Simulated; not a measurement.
This script for a convergence test of the plane-wave cutoff of YbPb3, space group Pm-3m with the Python package of the program (0.2.0) holds a mistake.

Script `run_ecut.py`:
```python
"""Cutoff test for YbPb3."""

import dft
from pymatgen.core import Lattice, Structure
from pymatgen.io.ase import AseAtomsAdaptor
from tabulate import tabulate

pmg_structure = Structure(
    Lattice([[4.859, 0.0, 0.0], [0.0, 4.859, 0.0], [0.0, 0.0, 4.859]]),
    ["Yb", "Pb", "Pb", "Pb"],
    [
        [0.0, 0.0, 0.0],
        [0.0, 0.5, 0.5],
        [0.5, 0.0, 0.5],
        [0.5, 0.5, 0.0],
    ],
)
system = dft.Crystal.from_ase(AseAtomsAdaptor.get_atoms(pmg_structure))

calc = (
    system.calculation()
    .functional("r2scan")
    .kpoints(density=3.4)
    .occupations("fixed")
    .scf(max_iterations=55)
)

rows = []
for value in [250, 350, 450, 550]:
    rep = calc.basis(value).run().report
    rows.append((value, rep["free_energy_ev"] / len(rep["lattice"]["sites"]), rep["n_iterations"], rep["n_pw"]))

print(tabulate(rows, headers=["cutoff (eV)", "F/atom (eV)", "iterations", "plane waves"], floatfmt=".4f", tablefmt="grid"))

# the last row is the reference
for row in rows[:-1]:
    shift = 1000 * (row[1] - rows[-1][1])
    print(f"{row[0]}: {shift:+.2f} meV/atom" + ("  (within 5 meV)" if abs(shift) < 5 else ""))
```

`python run_ecut.py` gives:
```text
DeckWarning: basis.ecutwfc = 250 eV is below the records' recommended 500 eV, and the density's cutoff is lower with it unless basis.ecutrho_ratio is high enough to keep the records' density cutoff: compare with a run at a higher cutoff
RunWarning: iter 1: σ=0 fill of 33 bands saw a band overlap (occupied 13.9209 eV > unoccupied 11.9409 eV) — on an unconverged iterate often a transient of an unconverged empty band; one that stands at the close is told there (band_overlap_at_count); if the run fails to converge, the spectrum is likely genuinely [...]
RunWarning: a fill by count may have filled part of one level: at k-index 6 the highest filled band, 11.969315 eV, and the lowest empty band, 11.969315 eV, stand 1.346e-11 eV apart, within the solve's uncertainty, 3.162e-4 eV. If they are one level, whatever splits it, however little, can move the result. A smearing [...]
RunWarning: the bands overlap at the fill by count (33 filled at each k-point of a channel): the highest filled level, 14.031442 eV at k-index 0, stands 2.0621 eV over the lowest empty one, 11.969315 eV at k-index 6, so that a fill of the lowest levels lies lower and no gap is reported. A metal, or a carrier in a [...]
DeckWarning: basis.ecutwfc = 350 eV is below the records' recommended 500 eV, and the density's cutoff is lower with it unless basis.ecutrho_ratio is high enough to keep the records' density cutoff: compare with a run at a higher cutoff
DeckWarning: basis.ecutwfc = 450 eV is below the records' recommended 500 eV, and the density's cutoff is lower with it unless basis.ecutrho_ratio is high enough to keep the records' density cutoff: compare with a run at a higher cutoff
+---------------+---------------+--------------+---------------+
|   cutoff (eV) |   F/atom (eV) |   iterations |   plane waves |
+===============+===============+==============+===============+
|           250 |   -12391.5742 |           11 |          1021 |
+---------------+---------------+--------------+---------------+
|           350 |   -12392.4439 |           13 |          1743 |
+---------------+---------------+--------------+---------------+
|           450 |   -12392.4474 |           13 |          2517 |
+---------------+---------------+--------------+---------------+
|           550 |   -12392.4480 |           15 |          3407 |
+---------------+---------------+--------------+---------------+
250: +873.81 meV/atom
350: +4.10 meV/atom  (within 5 meV)
450: +0.62 meV/atom  (within 5 meV)
```
(Warnings from the package without file and line, shortened, repeats left out.)

The script ran to its end, but the result can't be trusted. Why?

The fault: fixed occupations, though the bands overlap at this level of theory. The change:

```diff
--- before
+++ after
@@ -23,3 +23,3 @@
     .kpoints(density=3.4)
-    .occupations("fixed")
+    .occupations(dft.OccupationsMethod.GAUSSIAN, width=0.15)
     .scf(max_iterations=55)
```

After the fix:

Output of `python run_ecut.py`:
```text
DeckWarning: basis.ecutwfc = 250 eV is below the records' recommended 500 eV, and the density's cutoff is lower with it unless basis.ecutrho_ratio is high enough to keep the records' density cutoff: compare with a run at a higher cutoff
DeckWarning: basis.ecutwfc = 350 eV is below the records' recommended 500 eV, and the density's cutoff is lower with it unless basis.ecutrho_ratio is high enough to keep the records' density cutoff: compare with a run at a higher cutoff
DeckWarning: basis.ecutwfc = 450 eV is below the records' recommended 500 eV, and the density's cutoff is lower with it unless basis.ecutrho_ratio is high enough to keep the records' density cutoff: compare with a run at a higher cutoff
+---------------+---------------+--------------+---------------+
|   cutoff (eV) |   F/atom (eV) |   iterations |   plane waves |
+===============+===============+==============+===============+
|           250 |   -12391.6062 |           11 |          1021 |
+---------------+---------------+--------------+---------------+
|           350 |   -12392.4754 |           15 |          1743 |
+---------------+---------------+--------------+---------------+
|           450 |   -12392.4789 |           14 |          2517 |
+---------------+---------------+--------------+---------------+
|           550 |   -12392.4796 |           16 |          3407 |
+---------------+---------------+--------------+---------------+
250: +873.40 meV/atom
350: +4.15 meV/atom  (within 5 meV)
450: +0.62 meV/atom  (within 5 meV)
```
(Warnings from the package without file and line.)

Semilocal functionals put the nearly full 4f shell of Yb too close to the Fermi level. Spin-orbit coupling, which matters for elements this heavy, is left out. The structure is a deposited one; some such entries were measured under pressure or heat, so a shift against it needn't be the functional's error alone. Shifts are counted from the last row, which is itself no proven limit. Finished in 26 s on 1 thread of Arm Neoverse V2, with other jobs on the host, peak memory 0.74 GiB.

(Lines on the test bed's own set-up are left out of the output.)
